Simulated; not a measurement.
# TiO2: magnetic states, part 2 of 3

The task, for TiO2: make a base run at the listed cell, then find which magnetic order is lowest, then follow the energy without spin against volume.

DFT PBE+U, scalar-relativistic, plane waves, PAW. Earlier steps stand in the parts before.

## (8) V/V0 = 1.12, start: no spin polarisation

input.yaml

```yaml
crystal:
  lattice:
    - [2.8102131169, -2.8108580246, 0.0]
    - [2.8102131169, 2.8108580246, 0.0]
    - [-2.7349188369, 0.0, 4.9813018662]
  atoms:
    - { symbol: Ti, position: [0.13411, 0.86589, 0.25] }
    - { symbol: Ti, position: [0.86589, 0.13411, 0.75] }
    - { symbol: O, position: [0.331221, 0.088755, 0.667149] }
    - { symbol: O, position: [0.668779, 0.911245, 0.332851] }
    - { symbol: O, position: [0.911245, 0.668779, 0.832851] }
    - { symbol: O, position: [0.088755, 0.331221, 0.167149] }
basis:
  ecutwfc: 420
kpoints:
  mp_grid: { grid: [6, 6, 6] }
hamiltonian:
  xc: pbe
  hubbard: { sites: [{ species: Ti, l: d, u_eff: 4.0 }] }
scf:
  occupations: { method: gaussian, width: 0.02 }
output:
  forces: true
  stress: true
  eigenvalues: true
  write_density: true
  write_potential: true
  elf: true
  volumetric_format: npy
```

The run is started by

```bash
> dft run input.yaml --threads 1 --pin off --max-ram 2560MiB --backend cpu --events-out ev --progress --plain --runs-dir out
```

The program printed:

```text
Warning: RAYON_NUM_THREADS=1 ignored (pool sized by the plan → 1); use --threads N
Ti: projections on atomic orbitals take those of the free atom [Ne] 3s2 3p6 3d2 4s2, of charge +0.00 (hamiltonian.pseudopotentials.projection_atoms); the dataset's partial waves leave at most 4.1e-7 of an orbital's norm unspanned inside its sphere
O: projections on atomic orbitals take those of the free atom [He] 2s2 2p4, of charge +0.00 (hamiltonian.pseudopotentials.projection_atoms); the dataset's partial waves leave at most 1.9e-8 of an orbital's norm unspanned inside its sphere
Engine: dft, x86_64-unknown-linux-gnu
Pseudopotentials: kind: paw
Pseudopotential: Ti, paw, valence charge 12, recommended cutoff 420 eV (normal), Ti.paw
Pseudopotential: O, paw, valence charge 6, recommended cutoff 420 eV (normal), O.paw
Functional definition: PBE
  parameter kappa = 0.804
  parameter beta = 0.06672455060314922
  exchange = pbe_x(kappa = kappa, mu = beta*pi^2/3)
  correlation = pbe_c(beta = beta)
Crystal: 6 atoms, lattice volume = 78.696 Å³
Basis set: ecut = 420 eV, 1541 PW (Γ), exchange–correlation on 54×54×80 points (8 copies of the dense FFT grid, shifted against one another)
Bands: 30, of which v1, the nominal top of the filled ones, is band 24 counted from 1 (23 counted from 0)
Symmetry: 4 space group operations
Space group: C2/c (ITA 15), of the structure as read, at distance tolerance 4.3e-5 Å
k-points: 68 of 216
Non-local potential: Ti, projectors of the file, l = 0: 3, l = 1: 2, l = 2: 3, l = 3: 1
Non-local potential: O, projectors of the file, l = 0: 2, l = 1: 2, l = 2: 1
PAW form: soft (Blöchl's): semilocal exchange-correlation on the pseudo side does not see the compensation charge
PAW one-centre angular grid: Ti, 590 points (default); XC on 64 Gauss nodes
PAW one-centre angular grid: O, 110 points (default); XC on 64 Gauss nodes
Initial density: superposition of atomic densities (chi_scale 0.1, normalization cell, long waves of neutral atoms under a Hubbard term (reshape's long-wave potential 0.00 eV rms, cloud 2.26 Å wide))
Initial wavefunctions: pseudopotential atomic-orbital guess
Functional: x = pbe(κ = 0.804, μ = 0.2195149727645171), c = pbe(β = 0.06672455060314922)
SCF iter   1: F=—  HF=-7270.851859 eV  |F-HF|=—  |Δ(HF+E_count)|=         —  Δρ=7.63e-2  dr2=5.30e0  ethr=3.10e-3  ⟨swp⟩=5.1  Hψ=8194  notcnv=0
preconditioner: auto → Resta (q_TF=auto, 2.513 Å⁻¹)  ε∞=7.0  [insulator: Δε(μ)=3.059 eV  Ē_g=9.679 eV  σ=0.020 eV  W_gap=1.00  n_scr=22 (ndim 8)  ℏωp=23.7 eV  f_vac=0.008  D(μ)=0.00/eV (n_scr^D=0)  ε∞_Penn≈7.0]
SCF iter   2: F=—  HF=-7270.435272 eV  |F-HF|=—  |Δ(HF+E_count)|=   4.17e-1  Δρ=5.45e-2  dr2=1.67e0  ethr=3.10e-3  ⟨swp⟩=2.7  Hψ=4032  notcnv=0  defer=115
SCF iter   3: F=—  HF=-7270.301717 eV  |F-HF|=—  |Δ(HF+E_count)|=   1.34e-1  Δρ=2.31e-2  dr2=3.92e-1  ethr=3.10e-3  ⟨swp⟩=2.1  Hψ=3037  notcnv=0  defer=115
SCF iter   4: F=—  HF=-7270.356615 eV  |F-HF|=—  |Δ(HF+E_count)|=   5.49e-2  Δρ=5.77e-3  dr2=4.19e-2  ethr=8.16e-4  ⟨swp⟩=2.2  Hψ=3010  notcnv=0  defer=113
SCF iter   5: F=—  HF=-7270.362296 eV  |F-HF|=—  |Δ(HF+E_count)|=   5.68e-3  Δρ=2.44e-3  dr2=8.57e-3  ethr=8.74e-5  ⟨swp⟩=2.8  Hψ=3204  notcnv=0  defer=113
SCF iter   6: F=—  HF=-7270.366630 eV  |F-HF|=—  |Δ(HF+E_count)|=   4.33e-3  Δρ=1.30e-3  dr2=1.43e-3  ethr=1.79e-5  ⟨swp⟩=2.0  Hψ=3040  notcnv=0  defer=113
SCF iter   7: F=—  HF=-7270.366711 eV  |F-HF|=—  |Δ(HF+E_count)|=   8.10e-5  Δρ=2.49e-4  dr2=4.85e-5  ethr=2.98e-6  ⟨swp⟩=2.0  Hψ=3011  notcnv=0  defer=113
SCF iter   8: F=—  HF=-7270.366750 eV  |F-HF|=—  |Δ(HF+E_count)|=   3.92e-5  Δρ=5.02e-5  dr2=2.14e-6  ethr=1.01e-7  ⟨swp⟩=2.1  Hψ=3436  notcnv=0  defer=113
SCF iter   9: F=—  HF=-7270.366752 eV  |F-HF|=—  |Δ(HF+E_count)|=   2.30e-6  Δρ=1.49e-5  dr2=1.81e-7  ethr=4.45e-9  ⟨swp⟩=2.0  Hψ=2756  notcnv=0  defer=113
SCF iter  10: F=-7270.366753 eV  HF=-7270.366753 eV  |F-HF|=1.25e-8  |Δ(HF+E_count)|=   1.27e-7  Δρ=3.18e-6  dr2=8.67e-9  ethr=2.08e-10  ⟨swp⟩=13.4  Hψ=13052  notcnv=0
SCF 1 converged in 10 iterations: F = -7270.366753 eV  dr2 = 8.67e-9
SCF converged after 10 iterations
Free energy (F): -7270.366753 eV
Harris-Foulkes:  -7270.366753 eV  (|F-HF|=1.25e-8)
Internal energy: -7270.366753 eV  (E = F + TS)
E sigma→0 (E₀):  -7270.366753 eV
Fermi energy:    7.010173 eV
--- Per-component energies (eV) ---
  E_band       = -542.278241
  E_kinetic    = 1228.307534
  E_local      = -3766.690308  (includes V_loc(G=0)·N_el)
  E_nonlocal   = 192.806382
  E_hartree    = 1443.470145
  E_xc         = -488.727172
  E_vxc        = -618.410282  (∫ρ·V_xc dr)
  E_hubbard    = 6.278943  (on-site DFT+U / exact-exchange correction)
  E_vhub       = 4.449274  (the Hubbard potential's part of the band-sum identity)
  E_paw        = -2717.717028  (= ΣΔE_a)
  E_vpaw       = -469.692556  (= ΣTr[D̂ρ^β])
  E_aug_tail   = 0.010095  (compensation charges beyond the density's cutoff)
  E_ewald      = -3168.105344
  E_smearing   = -0.000000  (= −TS)
  E_closure    = 0.000000  (closes the sum)
  Σ components = -7270.366753   (vs F -7270.366753, Δ=0.00e0)
--- Forces (eV/Å), atoms counted from 1 ---
  atom   1  Ti    -0.00000000     0.01801590     0.00000000
  atom   2  Ti     0.00000000    -0.01801590    -0.00000000
  atom   3  O      0.05387120    -0.10823115    -0.70258654
  atom   4  O     -0.05387120     0.10823115     0.70258654
  atom   5  O     -0.05387120    -0.10823115     0.70258654
  atom   6  O      0.05387120     0.10823115    -0.70258654
  max |Σ_I F_I| component: 1.39e-17 eV/Å
--- Stress (GPa, compression-positive) ---
      -16.839232       0.000000      -0.697820
        0.000000     -16.858928      -0.000000
       -0.697820      -0.000000     -17.649042
  P = ⅓ Tr σ = -17.1157 GPa (-171.157 kbar)
--- Band table (eV; the first three rows and the last of 68) ---
  k-point 0: bands = ["-52.1536", "-52.1234", "-28.3928", "-28.2644", "-28.2632", "-28.2301", "-28.2249", "-28.1840", "-11.3304", "-10.3567", "-10.3266", "-9.9788", "2.4230", "2.4285", "2.4713", "2.7080", "3.8875", "4.0435", "4.0445", "5.0812", "5.0861", "5.0887", "5.5154", "5.5183", "8.1312", "8.6446", "9.4038", "9.4200", "9.5266", "9.5347"]
  k-point 1: bands = ["-52.1517", "-52.1254", "-28.3796", "-28.2679", "-28.2672", "-28.2281", "-28.2215", "-28.1963", "-11.2696", "-10.4539", "-10.2761", "-10.0038", "2.4290", "2.4325", "2.5238", "2.6153", "4.0529", "4.0817", "4.1128", "4.9310", "4.9540", "4.9549", "5.5889", "5.5913", "8.1640", "8.6084", "9.3762", "9.3972", "9.5155", "9.5747"]
  k-point 2: bands = ["-52.1463", "-52.1310", "-28.3430", "-28.2738", "-28.2736", "-28.2442", "-28.2157", "-28.2124", "-11.1026", "-10.6373", "-10.2178", "-10.0677", "2.4378", "2.4411", "2.5367", "2.6026", "4.1786", "4.1879", "4.3887", "4.6675", "4.7183", "4.7199", "5.6776", "5.6789", "8.2546", "8.5110", "9.3609", "9.3803", "9.4370", "9.6091"]
  k-point 67: bands = ["-52.1359", "-52.1359", "-28.3631", "-28.3631", "-28.2799", "-28.2799", "-28.2028", "-28.2028", "-10.2390", "-10.2390", "-10.0576", "-10.0576", "1.7924", "1.7924", "2.1221", "2.1221", "2.7544", "2.7544", "3.5834", "3.5834", "4.0942", "4.0942", "5.8658", "5.8658", "9.0013", "9.0013", "9.3213", "9.3213", "9.9414", "9.9414"]
Occupation matrices written to <dir>
```

It took 18 s on 1 thread of Intel Xeon Platinum 8259CL at 2.50GHz (Skylake/Cascade Lake), shared host; peak memory 0.56 GiB.

The maps below are laid out on this run's own conventional cell (a, b, c = 5.620, 5.622, 5.683 Å).

Density in a lattice plane of the grid's cell (edges 5.62 and 5.68 Å, at 0.121 of the third edge), which holds Ti and O.

Ten even steps from ' ' (0.01 e/Å³) to '@' (9.79 e/Å³):
```
                                                
  ......                                        
--++==::                                      ..
%%%%**::                                    ::++
@@@@++::                                  ::++@@
%%++::                                    ::**%%
--..                                      ::==++
                                          ......
                                                
                                                
                                      ..::....  
                                  ..::====--..  
                                ..::++##**--..  
            ....                ..==****==::    
        ..--==--..              ..--==--..      
      ::==****==..                ....          
    ..--**##++::..                              
    ..--====::..                                
    ....::..                                    
                                                
```
Columns run along the first of these edges and rows up along the second, over one cell in 24 and 20 even steps from the bottom left corner. Atoms in the plane (fractional): Ti at (0.00, 0.75), O at (0.79, 0.33), O at (0.21, 0.17).

ELF in the same plane.

Values, 12 rows by 12 columns:
```
0.16 0.32 0.13 0.04 0.06 0.05 0.01 0.01 0.02 0.08 0.09 0.05
0.58 0.62 0.28 0.05 0.07 0.03 0.01 0.01 0.04 0.10 0.07 0.32
0.02 0.59 0.17 0.07 0.05 0.02 0.00 0.02 0.05 0.07 0.17 0.59
0.58 0.32 0.07 0.10 0.04 0.01 0.01 0.03 0.07 0.05 0.28 0.62
0.16 0.05 0.09 0.08 0.02 0.01 0.01 0.05 0.06 0.04 0.13 0.32
0.34 0.08 0.04 0.02 0.02 0.02 0.02 0.04 0.10 0.41 0.64 0.61
0.51 0.07 0.05 0.20 0.31 0.20 0.04 0.09 0.55 0.80 0.74 0.80
0.27 0.08 0.49 0.73 0.74 0.48 0.06 0.31 0.80 0.54 0.56 0.80
0.06 0.51 0.83 0.77 0.83 0.50 0.06 0.50 0.83 0.76 0.83 0.51
0.27 0.80 0.56 0.54 0.80 0.31 0.06 0.48 0.74 0.73 0.49 0.08
0.51 0.80 0.74 0.80 0.55 0.09 0.04 0.19 0.31 0.20 0.05 0.07
0.34 0.62 0.65 0.41 0.10 0.04 0.02 0.02 0.02 0.02 0.04 0.08
```
Columns run along the first of these edges and rows up along the second, over one cell in 12 and 12 even steps from the bottom left corner. Atoms in the plane (fractional): Ti at (0.00, 0.75), O at (0.79, 0.33), O at (0.21, 0.17).

Both are smooth fields of the valence electrons: close to the nuclei they are not physical.

Maxima of ELF outside the ion cores: 0.84 in the shell around O, 0.6 Å from O.

This run gives -1211.7278 eV/atom at zero smearing, pressure -17.12 GPa, largest force 0.713 eV/Å and a gap of 2.24 eV on the mesh.

## (9) V/V0 = 1.2, start: no spin polarisation

input.yaml: that of step 8 with these lines changed.

```diff
@@ -2,5 +2,5 @@
   lattice:
-    - [2.8102131169, -2.8108580246, 0.0]
-    - [2.8102131169, 2.8108580246, 0.0]
-    - [-2.7349188369, 0.0, 4.9813018662]
+    - [2.8755902186, -2.8762501296, 0.0]
+    - [2.8755902186, 2.8762501296, 0.0]
+    - [-2.7985442844, 0.0, 5.0971874113]
   atoms:
@@ -25,5 +25 @@
   eigenvalues: true
-  write_density: true
-  write_potential: true
-  elf: true
-  volumetric_format: npy
```

The run is started by

```bash
> dft run input.yaml --threads 1 --pin off --max-ram 2560MiB --backend cpu --events-out ev --progress --plain --runs-dir out
```

The program printed:

```text
Warning: RAYON_NUM_THREADS=1 ignored (pool sized by the plan → 1); use --threads N
Ti: projections on atomic orbitals take those of the free atom [Ne] 3s2 3p6 3d2 4s2, of charge +0.00 (hamiltonian.pseudopotentials.projection_atoms); the dataset's partial waves leave at most 4.1e-7 of an orbital's norm unspanned inside its sphere
O: projections on atomic orbitals take those of the free atom [He] 2s2 2p4, of charge +0.00 (hamiltonian.pseudopotentials.projection_atoms); the dataset's partial waves leave at most 1.9e-8 of an orbital's norm unspanned inside its sphere
[... 9 set-up lines as earlier in the session ...]
Crystal: 6 atoms, lattice volume = 84.317 Å³
Basis set: ecut = 420 eV, 1657 PW (Γ), exchange–correlation on 60×60×80 points (8 copies of the dense FFT grid, shifted against one another)
Bands: 30, of which v1, the nominal top of the filled ones, is band 24 counted from 1 (23 counted from 0)
[... 1 set-up line as earlier in the session ...]
Space group: C2/c (ITA 15), of the structure as read, at distance tolerance 4.4e-5 Å
k-points: 68 of 216
[... 8 set-up lines as earlier in the session ...]
SCF iter   1: F=—  HF=-7269.948608 eV  |F-HF|=—  |Δ(HF+E_count)|=         —  Δρ=6.98e-2  dr2=4.95e0  ethr=3.10e-3  ⟨swp⟩=5.0  Hψ=8105  notcnv=0
preconditioner: auto → Resta (q_TF=auto, 2.484 Å⁻¹)  ε∞=7.2  [insulator: Δε(μ)=2.823 eV  Ē_g=9.209 eV  σ=0.020 eV  W_gap=1.00  n_scr=24 (ndim 8)  ℏωp=22.9 eV  f_vac=0.023  D(μ)=0.00/eV (n_scr^D=0)  ε∞_Penn≈7.2]
SCF iter   2: F=—  HF=-7269.714562 eV  |F-HF|=—  |Δ(HF+E_count)|=   2.34e-1  Δρ=5.66e-2  dr2=1.99e0  ethr=3.10e-3  ⟨swp⟩=3.0  Hψ=4285  notcnv=0  defer=117
SCF iter   3: F=—  HF=-7269.549419 eV  |F-HF|=—  |Δ(HF+E_count)|=   1.65e-1  Δρ=2.29e-2  dr2=4.14e-1  ethr=3.10e-3  ⟨swp⟩=2.2  Hψ=3050  notcnv=0  defer=117
SCF iter   4: F=—  HF=-7269.620793 eV  |F-HF|=—  |Δ(HF+E_count)|=   7.14e-2  Δρ=5.85e-3  dr2=4.45e-2  ethr=8.62e-4  ⟨swp⟩=2.1  Hψ=2916  notcnv=0  defer=115
SCF iter   5: F=—  HF=-7269.626980 eV  |F-HF|=—  |Δ(HF+E_count)|=   6.19e-3  Δρ=3.01e-3  dr2=1.35e-2  ethr=9.26e-5  ⟨swp⟩=2.8  Hψ=2996  notcnv=0  defer=115
SCF iter   6: F=—  HF=-7269.631122 eV  |F-HF|=—  |Δ(HF+E_count)|=   4.14e-3  Δρ=1.51e-3  dr2=2.15e-3  ethr=2.81e-5  ⟨swp⟩=2.1  Hψ=3036  notcnv=0  defer=115
SCF iter   7: F=—  HF=-7269.631265 eV  |F-HF|=—  |Δ(HF+E_count)|=   1.43e-4  Δρ=3.36e-4  dr2=1.01e-4  ethr=4.48e-6  ⟨swp⟩=2.0  Hψ=2995  notcnv=0  defer=115
SCF iter   8: F=—  HF=-7269.631318 eV  |F-HF|=—  |Δ(HF+E_count)|=   5.32e-5  Δρ=4.32e-5  dr2=1.50e-6  ethr=2.11e-7  ⟨swp⟩=3.0  Hψ=3869  notcnv=0  defer=115
SCF iter   9: F=—  HF=-7269.631326 eV  |F-HF|=—  |Δ(HF+E_count)|=   7.81e-6  Δρ=2.78e-5  dr2=7.25e-7  ethr=3.13e-9  ⟨swp⟩=2.0  Hψ=2984  notcnv=0  defer=115
SCF iter  10: F=-7269.631326 eV  HF=-7269.631326 eV  |F-HF|=1.41e-8  |Δ(HF+E_count)|=   6.89e-8  Δρ=3.12e-6  dr2=9.00e-9  ethr=2.08e-10  ⟨swp⟩=8.4  Hψ=9456  notcnv=0
SCF 1 converged in 10 iterations: F = -7269.631326 eV  dr2 = 9.00e-9
SCF converged after 10 iterations
Free energy (F): -7269.631326 eV
Harris-Foulkes:  -7269.631326 eV  (|F-HF|=1.41e-8)
Internal energy: -7269.631326 eV  (E = F + TS)
E sigma→0 (E₀):  -7269.631326 eV
Fermi energy:    6.158707 eV
--- Per-component energies (eV) ---
  E_band       = -579.260346
  E_kinetic    = 1219.875498
  E_local      = -3865.954098  (includes V_loc(G=0)·N_el)
  E_nonlocal   = 192.767542
  E_hartree    = 1476.564165
  E_xc         = -486.489703
  E_vxc        = -615.343252  (∫ρ·V_xc dr)
  E_hubbard    = 6.198700  (on-site DFT+U / exact-exchange correction)
  E_vhub       = 4.412708  (the Hubbard potential's part of the band-sum identity)
  E_paw        = -2716.525381  (= ΣΔE_a)
  E_vpaw       = -468.158761  (= ΣTr[D̂ρ^β])
  E_aug_tail   = 0.009805  (compensation charges beyond the density's cutoff)
  E_ewald      = -3096.077854
  E_smearing   = -0.000000  (= −TS)
  E_closure    = 0.000000  (closes the sum)
  Σ components = -7269.631326   (vs F -7269.631326, Δ=0.00e0)
--- Forces (eV/Å), atoms counted from 1 ---
  atom   1  Ti     0.00000000    -0.04399063     0.00000000
  atom   2  Ti    -0.00000000     0.04399063    -0.00000000
  atom   3  O      0.09390079    -0.15839700    -0.94886417
  atom   4  O     -0.09390079     0.15839700     0.94886417
  atom   5  O     -0.09390079    -0.15839700     0.94886417
  atom   6  O      0.09390079     0.15839700    -0.94886417
  max |Σ_I F_I| component: 1.11e-16 eV/Å
--- Stress (GPa, compression-positive) ---
      -23.908326       0.000000      -1.002957
        0.000000     -23.907681       0.000000
       -1.002957       0.000000     -25.064294
  P = ⅓ Tr σ = -24.2934 GPa (-242.934 kbar)
--- Band table (eV; the first three rows and the last of 68) ---
  k-point 0: bands = ["-53.2094", "-53.1880", "-29.3918", "-29.2933", "-29.2923", "-29.2705", "-29.2634", "-29.2333", "-11.8477", "-10.9933", "-10.9303", "-10.6277", "1.8228", "1.8247", "1.9245", "2.1216", "3.2007", "3.3786", "3.3791", "4.3354", "4.3399", "4.3426", "4.8056", "4.8085", "7.1804", "7.6210", "8.3015", "8.3316", "8.4268", "8.4358"]
  k-point 1: bands = ["-53.2081", "-53.1894", "-29.3819", "-29.2959", "-29.2954", "-29.2697", "-29.2608", "-29.2415", "-11.7953", "-11.0788", "-10.8858", "-10.6478", "1.8234", "1.8255", "1.9701", "2.0380", "3.3716", "3.4216", "3.4327", "4.1999", "4.2246", "4.2251", "4.8617", "4.8641", "7.2087", "7.5902", "8.2427", "8.3114", "8.3349", "8.4786"]
  k-point 2: bands = ["-53.2043", "-53.1934", "-29.3549", "-29.3007", "-29.3001", "-29.2821", "-29.2565", "-29.2525", "-11.6513", "-11.2450", "-10.8291", "-10.7001", "1.8245", "1.8268", "1.9679", "2.0330", "3.5350", "3.5439", "3.6721", "3.9566", "3.9982", "3.9987", "4.9335", "4.9350", "7.2868", "7.5070", "8.1844", "8.2964", "8.3012", "8.4142"]
  k-point 67: bands = ["-53.1968", "-53.1968", "-29.3673", "-29.3673", "-29.3032", "-29.3032", "-29.2483", "-29.2483", "-10.8937", "-10.8937", "-10.7524", "-10.7524", "1.1980", "1.1980", "1.5715", "1.5715", "2.2480", "2.2480", "2.9768", "2.9768", "3.4410", "3.4410", "5.1142", "5.1142", "7.9509", "7.9509", "8.2369", "8.2369", "8.7762", "8.7762"]
Occupation matrices written to <dir>
```

It took 17 s on 1 thread of Intel Xeon Platinum 8259CL at 2.50GHz (Skylake/Cascade Lake), shared host; peak memory 0.6 GiB.

This run gives -1211.6052 eV/atom at zero smearing, pressure -24.29 GPa, largest force 0.967 eV/Å and a gap of 2.04 eV on the mesh.

[end of part 2 of 3]
